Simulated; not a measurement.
**GaPN+ (triplet): correlated methods under varied settings**

Aim: run GaPN+ (triplet) at one geometry under a spread of methods and options, and see what each costs and gives.

The runs use an electronic-structure code, Gaussian basis; the settings change from run to run.

36 further runs of the same task are left out: 15 for a known fault of the program, 9 that didn't finish, 12 set aside as unsound or not needed.

### 1 What is computed

The geometry is a PBE0/def2-TZVP stationary point (not a proven minimum) of the parent state, kept for this charge and spin. No spin-orbit coupling is included. The filled d shell of Ga may be among the frozen orbitals whatever the setting's name suggests; the logs give the count.

3 atoms, charge 1, spin multiplicity 3.

Atoms are counted from 1 here; the program's logs count them from 0.

Bond lengths: Ga1–P2 2.418 Å, Ga1–N3 1.835 Å, P2–N3 1.712 Å. Angles: P2–Ga1–N3 44.9°, Ga1–P2–N3 49.2°, Ga1–N3–P2 85.9°.

### 2 MP2 on ROHF/6-31G

in.yaml reads:

```yaml
crystal:
  periodic: [false, false, false]
  atoms:
    - {symbol: Ga, position_ang: [0.000000, 0.093764, 0.821607]}
    - {symbol: P, position_ang: [0.000000, 0.284432, -1.589191]}
    - {symbol: N, position_ang: [0.000000, -1.095724, -0.575558]}
basis:
  gaussian: {orbitals: 6-31G}
total_charge: 1
magnetization: {spin_polarized: false, initial_magnetization: 2}
correlation: {method: mp2, electrons: outside_noble_gas}
scf: {lower_state_search: off}
```

Run with:

```bash
> dft run in.yaml --threads 1 --pin off --events-out ev --progress --plain --max-ram 2393MiB
```

Log:

```text
Functional definition: HF
  name "HF"
  cite "Fock, Z. Phys. 61, 126 (1930) doi:10.1007/BF01340294"
  parent pbe
  exchange = exact_x
  correlation = 0
these checks for a lower state are left out or cut short: stability, starts, cluster_reference, orbital_swaps, neighbouring_geometries, increment
525 factors; integrals over basis functions are off by at most 3.9e-4 eV
mean field evaluation 1: about -63056.9384 eV, gradient 6.0e1 eV
mean field evaluation 2: about -63057.0435 eV, gradient 6.0e1 eV
mean field evaluation 4: about -63066.4014 eV, gradient 1.3e1 eV
mean field evaluation 8: about -63067.0407 eV, gradient 8.8e-1 eV
mean field evaluation 16: about -63067.0793 eV, gradient 3.3e-2 eV
mean field -63067.07929609 eV, -2317.6724157297 hartree, gradient 2.2e-6 eV, S^2 2.000000; 0 other end points of the search recorded, 0 dependent functions left out
20 core orbitals not correlated: weight in the atoms' cores, before any rotation towards them, 0.760 or more for the frozen orbitals, at most 0.235 for the correlated occupied ones
reference -63067.07929609 eV, -2317.6724157297 hartree; 7, 5 occupied and 24, 26 virtual orbitals, 525 factors
second order -5.81391949 eV of doubles, -0.15359396 eV of singles
Total energy: -63073.04680954 eV, -2317.8917178039 hartree
Checks for a lower state left out: stability, starts, cluster_reference, orbital_swaps, neighbouring_geometries, increment
```

It took 0.63 s on 1 thread of Arm Neoverse V2, shared host.

### 3 NEVPT2(6,4)/cc-pVDZ

in.yaml reads:

```yaml
crystal:
  periodic: [false, false, false]
  atoms:
    - {symbol: Ga, position_ang: [0.000000, 0.093764, 0.821607]}
    - {symbol: P, position_ang: [0.000000, 0.284432, -1.589191]}
    - {symbol: N, position_ang: [0.000000, -1.095724, -0.575558]}
basis:
  gaussian: {orbitals: cc-pVDZ, fitting: {mean_field: def2-universal-jkfit}}
total_charge: 1
magnetization: {spin_polarized: false, initial_magnetization: 2}
correlation: {method: sc_nevpt2, electrons: outside_noble_gas, active_space: {window: {electrons: 6, orbitals: 4}}}
output: {forces: true}
```

The command is unchanged.

Log, cut to the lines that bear on the results:

```text
Functional definition: HF
  name "HF"
  cite "Fock, Z. Phys. 61, 126 (1930) doi:10.1007/BF01340294"
  parent pbe
[...]
471 factors; integrals over basis functions are off by at most 4.9e-2 eV
[...]
mean field -63077.63585997 eV, -2318.0603622965 hartree, gradient 4.3e-6 eV, S^2 2.000000; 12 other end points of the search recorded, 0 dependent functions left out
reference -63077.63585997 eV, -2318.0603622965 hartree; 27, 25 occupied and 32, 34 virtual orbitals, 471 factors
state -63077.66419579 eV, -2318.0614036189 hartree
state -63077.66419579 eV, -2318.0614036189 hartree; corrected -63086.26530957 eV, -2318.3774887204 hartree
[...]
WARN: the results are in doubt because close orbitals or states may skew the forces
Total energy: -63086.26530957 eV, -2318.3774887204 hartree
Atom 0 at     0.000000     0.093764     0.821607 Å, force     0.000000     0.853539     1.909630 eV/Å
Atom 1 at     0.000000     0.284432    -1.589191 Å, force     0.000000    -1.533408     0.344429 eV/Å
Atom 2 at     0.000000    -1.095724    -0.575558 Å, force    -0.000000     0.679869    -2.254059 eV/Å
Dipole moment:    -0.000000     0.378885     0.222436 e Å
In doubt: close orbitals or states may skew the forces
```

Run time: 14 s. Hardware: 1 thread of Arm Neoverse V2, shared host.

From the report: 16 determinants; active occupations 2.00, 2.00, 1.00, 1.00. The program marks this result as in doubt; its last lines say why.

### 4 BCCD(T)/cc-pVDZ

in.yaml, as its differences from that of step 3:

```diff
@@ -9,4 +9,4 @@
 total_charge: 1
-magnetization: {spin_polarized: false, initial_magnetization: 2}
-correlation: {method: sc_nevpt2, electrons: outside_noble_gas, active_space: {window: {electrons: 6, orbitals: 4}}}
-output: {forces: true}
+magnetization: {spin_polarized: true, initial_magnetization: 2}
+hamiltonian: {xc: {name: r2SCAN}}
+correlation: {method: bccd_t, electrons: valence}
```

Same command.

Log, cut to the lines that bear on the results:

```text
Functional definition: r2SCAN
  name "r2SCAN"
  cite "Furness, Kaplan, Ning, Perdew & Sun, J. Phys. Chem. Lett. 11, 8208 (2020) doi:10.1021/acs.jpclett.0c02405"
  cite "Furness, Kaplan, Ning, Perdew & Sun, J. Phys. Chem. Lett. 11, 9248 (2020) doi:10.1021/acs.jpclett.0c03077"
  parent r2scan
[...]
471 factors; integrals over basis functions are off by at most 4.9e-2 eV
[...]
mean field -63143.79146071 eV, -2320.4915357822 hartree, gradient 2.7e-6 eV, S^2 2.012716; 4 other end points of the search recorded, 0 dependent functions left out
15 core orbitals not correlated: weight in the atoms' cores, before any rotation towards them, 1.000 or more for the frozen orbitals, at most 0.000 for the correlated occupied ones
reference -63077.17889720 eV, -2318.0435692245 hartree; 12, 10 occupied and 32, 34 virtual orbitals, 471 factors
second order -9.52228214 eV of doubles, -0.57282953 eV of singles
cycle   1  -9.01265854 eV  change     1.1e0 eV  update   1.5e-1
[...]
cycle  13  -9.64792213 eV  change   -8.4e-6 eV  update   2.5e-5
perturbative correction -0.58720658 eV, -0.0215794437 hartree
Total energy: -63087.41402590 eV, -2318.4197032667 hartree
```

Run time: 23 s. Hardware: 1 thread of Arm Neoverse V2, shared host.

From the report: ⟨S²⟩ of the determinant 2.013 (pure triplet: 2.00); correlation -10.2351 eV; largest double amplitude 0.12.

### 5 BCCD(T)/def2-SVP

in.yaml reads:

```yaml
crystal:
  periodic: [false, false, false]
  atoms:
    - {symbol: Ga, position_ang: [0.000000, 0.093764, 0.821607]}
    - {symbol: P, position_ang: [0.000000, 0.284432, -1.589191]}
    - {symbol: N, position_ang: [0.000000, -1.095724, -0.575558]}
basis:
  gaussian: {orbitals: def2-SVP}
total_charge: 1
magnetization: {spin_polarized: true, initial_magnetization: 2}
hamiltonian: {xc: {name: r2SCAN}, pseudopotentials: {relativity: none}}
correlation: {method: bccd_t, electrons: outside_noble_gas}
scf: {lower_state_search: off}
```

The command is unchanged.

Log, cut to the lines that bear on the results:

```text
Functional definition: r2SCAN
  name "r2SCAN"
  cite "Furness, Kaplan, Ning, Perdew & Sun, J. Phys. Chem. Lett. 11, 8208 (2020) doi:10.1021/acs.jpclett.0c02405"
  cite "Furness, Kaplan, Ning, Perdew & Sun, J. Phys. Chem. Lett. 11, 9248 (2020) doi:10.1021/acs.jpclett.0c03077"
  parent r2scan
[...]
617 factors; integrals over basis functions are off by at most 1.1e-3 eV
[...]
mean field -63133.84172554 eV, -2320.1258897588 hartree, gradient 1.8e-6 eV, S^2 2.012587; 0 other end points of the search recorded, 0 dependent functions left out
20 core orbitals not correlated: weight in the atoms' cores, before any rotation towards them, 0.923 or more for the frozen orbitals, at most 0.073 for the correlated occupied ones
reference -63066.86249187 eV, -2317.6644483216 hartree; 7, 5 occupied and 37, 39 virtual orbitals, 617 factors
second order -8.92070399 eV of doubles, -0.36364824 eV of singles
cycle   1  -8.33503931 eV  change    9.4e-1 eV  update   1.4e-1
[...]
cycle  16  -8.93631875 eV  change    1.0e-7 eV  update   3.2e-6
perturbative correction -0.55474972 eV, -0.0203866761 hartree
Total energy: -63076.35356034 eV, -2318.0132386546 hartree
Checks for a lower state left out: stability, starts, cluster_reference, orbital_swaps, neighbouring_geometries, increment
```

It took 6 s on 1 thread of Arm Neoverse V2, shared host.

From the report: ⟨S²⟩ of the determinant 2.013 (pure triplet: 2.00); correlation -9.4911 eV; largest double amplitude 0.12.

### 6 CCSD on ROHF/cc-pVDZ

in.yaml reads:

```yaml
crystal:
  periodic: [false, false, false]
  atoms:
    - {symbol: Ga, position_ang: [0.000000, 0.093764, 0.821607]}
    - {symbol: P, position_ang: [0.000000, 0.284432, -1.589191]}
    - {symbol: N, position_ang: [0.000000, -1.095724, -0.575558]}
basis:
  gaussian: {orbitals: cc-pVDZ}
total_charge: 1
magnetization: {spin_polarized: false, initial_magnetization: 2}
hamiltonian: {pseudopotentials: {relativity: scalar}}
correlation: {method: ccsd, electrons: outside_noble_gas}
scf: {lower_state_search: full}
```

Same command.

Log, cut to the lines that bear on the results:

```text
Functional definition: HF
  name "HF"
  cite "Fock, Z. Phys. 61, 126 (1930) doi:10.1007/BF01340294"
  parent pbe
[...]
652 factors; integrals over basis functions are off by at most 9.4e-4 eV
[...]
mean field -63507.38138750 eV, -2333.8532191413 hartree, gradient 2.4e-6 eV, S^2 2.000000; 17 other end points of the search recorded, 0 dependent functions left out
[...]
determinant -63507.38138750 eV, -2333.8532191413 hartree, with singles and doubles -63516.17593307 eV, -2334.1764127301 hartree
determinant -63506.25199759 eV, -2333.8117148279 hartree, with singles and doubles -63514.93088939 eV, -2334.1306582187 hartree
determinant -63504.99944518 eV, -2333.7656843759 hartree, with singles and doubles -63513.13490265 eV, -2334.0646569234 hartree
determinant -63504.96583844 eV, -2333.7644493507 hartree, with singles and doubles -63513.11723249 eV, -2334.0640075568 hartree
determinant -63504.68097650 eV, -2333.7539808677 hartree, with singles and doubles -63512.57550826 eV, -2334.0440995588 hartree
determinant -63504.26038091 eV, -2333.7385242648 hartree, with singles and doubles -63513.10449344 eV, -2334.0635394053 hartree
20 core orbitals not correlated: weight in the atoms' cores, before any rotation towards them, 0.918 or more for the frozen orbitals, at most 0.080 for the correlated occupied ones
reference -63507.38138750 eV, -2333.8532191413 hartree; 7, 5 occupied and 32, 34 virtual orbitals, 652 factors
second order -8.50672737 eV of doubles, -0.17406009 eV of singles
cycle   1  -8.79309727 eV  change    1.4e-3 eV  update   1.6e-3
[...]
cycle   9  -8.79370297 eV  change   -4.3e-7 eV  update   3.2e-6
WARN: the results are in doubt because among natural orbitals full CI differs from the method by -0.102 eV
Total energy: -63516.17509046 eV, -2334.1763817648 hartree
Relativity: scalar
In doubt: among natural orbitals full CI differs from the method by -0.102 eV
```

It took 23 s on 1 thread of Arm Neoverse V2, shared host.

From the report: correlation -8.7937 eV; T1 0.029; largest double amplitude 0.12. The program marks this result as in doubt; its last lines say why.

### 7 HF/cc-pVDZ

in.yaml reads:

```yaml
crystal:
  periodic: [false, false, false]
  atoms:
    - {symbol: Ga, position_ang: [0.000000, 0.093764, 0.821607]}
    - {symbol: P, position_ang: [0.000000, 0.284432, -1.589191]}
    - {symbol: N, position_ang: [0.000000, -1.095724, -0.575558]}
basis:
  gaussian: {orbitals: cc-pVDZ}
total_charge: 1
magnetization: {spin_polarized: true, initial_magnetization: 2}
hamiltonian: {xc: hf}
scf: {lower_state_search: off}
output: {forces: true, orbitals: {seedname: orbitals}}
```

Same command.

Log, cut to the lines that bear on the results:

```text
Functional definition: HF
  name "HF"
  cite "Fock, Z. Phys. 61, 126 (1930) doi:10.1007/BF01340294"
  parent pbe
[...]
652 factors; integrals over basis functions are off by at most 9.4e-4 eV
[...]
mean field -63078.16922082 eV, -2318.0799629464 hartree, gradient 1.7e-6 eV, S^2 2.464330; 0 other end points of the search recorded, 0 dependent functions left out
[...]
reference -63078.16922082 eV, -2318.0799629464 hartree; 27, 25 occupied and 32, 34 virtual orbitals, 652 factors
Total energy: -63078.16922082 eV, -2318.0799629464 hartree
Atom 0 at     0.000000     0.093764     0.821607 Å, force    -0.000000     1.162082     2.491555 eV/Å
Atom 1 at     0.000000     0.284432    -1.589191 Å, force     0.000000    -2.055704     0.538834 eV/Å
Atom 2 at     0.000000    -1.095724    -0.575558 Å, force    -0.000000     0.893622    -3.030389 eV/Å
Dipole moment:    -0.000000     0.350809     0.199287 e Å
Checks for a lower state left out: stability, starts, cluster_reference, orbital_swaps, neighbouring_geometries, increment
```

Run time: 1.5 s. Hardware: 1 thread of Arm Neoverse V2, shared host.

From the report: ⟨S²⟩ of the determinant 2.464 (pure triplet: 2.00).

### 8 BCCD(T)/cc-pVDZ

in.yaml, as its differences from that of step 7:

```diff
@@ -10,4 +10,3 @@
 magnetization: {spin_polarized: true, initial_magnetization: 2}
-hamiltonian: {xc: hf}
-scf: {lower_state_search: off}
-output: {forces: true, orbitals: {seedname: orbitals}}
+hamiltonian: {xc: {name: PBE}}
+correlation: {method: bccd_t, electrons: outside_noble_gas}
```

The command is unchanged.

Log, cut to the lines that bear on the results:

```text
Functional definition: PBE
  name "PBE"
  cite "Perdew, Burke & Ernzerhof, Phys. Rev. Lett. 77, 3865 (1996) doi:10.1103/PhysRevLett.77.3865"
  parent pbe
[...]
652 factors; integrals over basis functions are off by at most 9.4e-4 eV
[...]
mean field -63131.99042044 eV, -2320.0578555513 hartree, gradient 6.4e-6 eV, S^2 2.004645; 2 other end points of the search recorded, 0 dependent functions left out
20 core orbitals not correlated: weight in the atoms' cores, before any rotation towards them, 0.936 or more for the frozen orbitals, at most 0.061 for the correlated occupied ones
reference -63076.84785355 eV, -2318.0314035949 hartree; 7, 5 occupied and 32, 34 virtual orbitals, 652 factors
second order -9.06408977 eV of doubles, -0.50180671 eV of singles
cycle   1  -8.52934827 eV  change     1.0e0 eV  update   1.5e-1
[...]
cycle  13  -9.14783005 eV  change    7.0e-6 eV  update   7.6e-6
perturbative correction -0.54627115 eV, -0.0200750944 hartree
Total energy: -63086.54195475 eV, -2318.3876552431 hartree
```

It took 9.5 s on 1 thread of Arm Neoverse V2, shared host.

From the report: ⟨S²⟩ of the determinant 2.005 (pure triplet: 2.00); correlation -9.6941 eV; largest double amplitude 0.12.

### 9 CASSCF(2,6)/cc-pVDZ

in.yaml, as its differences from that of step 8:

```diff
@@ -9,4 +9,4 @@
 total_charge: 1
-magnetization: {spin_polarized: true, initial_magnetization: 2}
-hamiltonian: {xc: {name: PBE}}
-correlation: {method: bccd_t, electrons: outside_noble_gas}
+magnetization: {spin_polarized: false, initial_magnetization: 2}
+correlation: {active_space: {window: {electrons: 2, orbitals: 6}}}
+accuracy: high
```

Launched as before.

Log:

```text
Functional definition: HF
  name "HF"
  cite "Fock, Z. Phys. 61, 126 (1930) doi:10.1007/BF01340294"
  parent pbe
  exchange = exact_x
  correlation = 0
1259 factors; integrals over basis functions are off by at most 4.4e-9 eV
mean field evaluation 1: about -63068.2233 eV, gradient 5.8e1 eV
mean field evaluation 2: about -63068.2382 eV, gradient 5.8e1 eV
mean field evaluation 4: about -63077.2156 eV, gradient 1.0e1 eV
mean field evaluation 8: about -63077.6390 eV, gradient 1.3e-1 eV
mean field evaluation 16: about -63077.6398 eV, gradient 3.0e-8 eV
mean field evaluation 32: about -63075.1262 eV, gradient 6.3e-2 eV
mean field evaluation 64: about -63077.5620 eV, gradient 1.2e0 eV
mean field evaluation 96: about -63076.5127 eV, gradient 6.3e-2 eV
mean field -63077.63975117 eV, -2318.0605052958 hartree, gradient 3.0e-8 eV, S^2 2.000000; 12 other end points of the search recorded, 0 dependent functions left out
reference -63077.63975117 eV, -2318.0605052958 hartree; 27, 25 occupied and 32, 34 virtual orbitals, 1259 factors
state -63077.68476305 eV, -2318.0621594517 hartree
Total energy: -63077.68476305 eV, -2318.0621594517 hartree
```

Run time: 45 s. Hardware: 1 thread of Arm Neoverse V2, shared host.

From the report: 36 determinants; active occupations 1.00, 1.00, 0.00, 0.00, 0.00, 0.00.

### 10 MP2 on ROHF/STO-3G

in.yaml, as its differences from that of step 9:

```diff
@@ -7,6 +7,6 @@
 basis:
-  gaussian: {orbitals: cc-pVDZ}
+  gaussian: {orbitals: STO-3G}
 total_charge: 1
 magnetization: {spin_polarized: false, initial_magnetization: 2}
-correlation: {active_space: {window: {electrons: 2, orbitals: 6}}}
-accuracy: high
+correlation: {method: mp2, electrons: outside_noble_gas}
+output: {forces: true}
```

The command is unchanged.

Log, cut to the lines that bear on the results:

```text
Functional definition: HF
  name "HF"
  cite "Fock, Z. Phys. 61, 126 (1930) doi:10.1007/BF01340294"
  parent pbe
[...]
342 factors; integrals over basis functions are off by at most 5.6e-5 eV
[...]
mean field -62352.17836422 eV, -2291.4002910608 hartree, gradient 1.9e-6 eV, S^2 2.000000; 17 other end points of the search recorded, 0 dependent functions left out
[...]
unrestricted determinant -62352.68379490 eV, -2291.4188652957 hartree, S^2 2.5897
20 core orbitals not correlated, not the lowest: weight in the atoms' cores, before any rotation towards them, 0.092 or more for the frozen orbitals, at most 0.082 for the correlated occupied ones
reference -62352.17836422 eV, -2291.4002910608 hartree; 7, 5 occupied and 5, 7 virtual orbitals, 342 factors
second order -3.57702139 eV of doubles, -0.04561647 eV of singles
[...]
Total energy: -62355.80100208 eV, -2291.5334205465 hartree
Atom 0 at     0.000000     0.093764     0.821607 Å, force    -0.000000    -0.333527     1.712293 eV/Å
Atom 1 at     0.000000     0.284432    -1.589191 Å, force     0.000000    -3.011176     0.398125 eV/Å
Atom 2 at     0.000000    -1.095724    -0.575558 Å, force     0.000000     3.344703    -2.110419 eV/Å
Dipole moment:     0.000000     0.071592    -0.655009 e Å
```

It took 5.5 s on 1 thread of Arm Neoverse V2, shared host.

### 11 The runs in one table

 † marks a result that the program doubts.

```tsv
level	correlated	functions	energy (eV)	time
MP2 on ROHF/6-31G	outside noble gas	51	-63073.0468	0.63 s
NEVPT2(6,4)/cc-pVDZ †	outside noble gas	59	-63086.2653	14 s
BCCD(T)/cc-pVDZ (on r2SCAN orbitals)	valence	59	-63087.4140	23 s
BCCD(T)/def2-SVP (on r2SCAN orbitals)	outside noble gas	64	-63076.3536	6 s
CCSD on ROHF/cc-pVDZ (relativity set) †	outside noble gas	59	-63516.1751	23 s
HF/cc-pVDZ		59	-63078.1692	1.5 s
BCCD(T)/cc-pVDZ (on PBE orbitals)	outside noble gas	59	-63086.5420	9.5 s
CASSCF(2,6)/cc-pVDZ		59	-63077.6848	45 s
MP2 on ROHF/STO-3G	outside noble gas	32	-62355.8010	5.5 s
```

### 12 Summary of results

| quantity | value |
| --- | --- |
| runs | 9 |
| quickest | MP2 on ROHF/6-31G, 0.63 s |
| slowest | CASSCF(2,6)/cc-pVDZ, 45 s |

Total energies in different bases, with other cores or another treatment of relativity can't be set against each other. CASSCF(2,6)/cc-pVDZ took 71 times as long as MP2 on ROHF/6-31G; the jobs differ in more than the method.
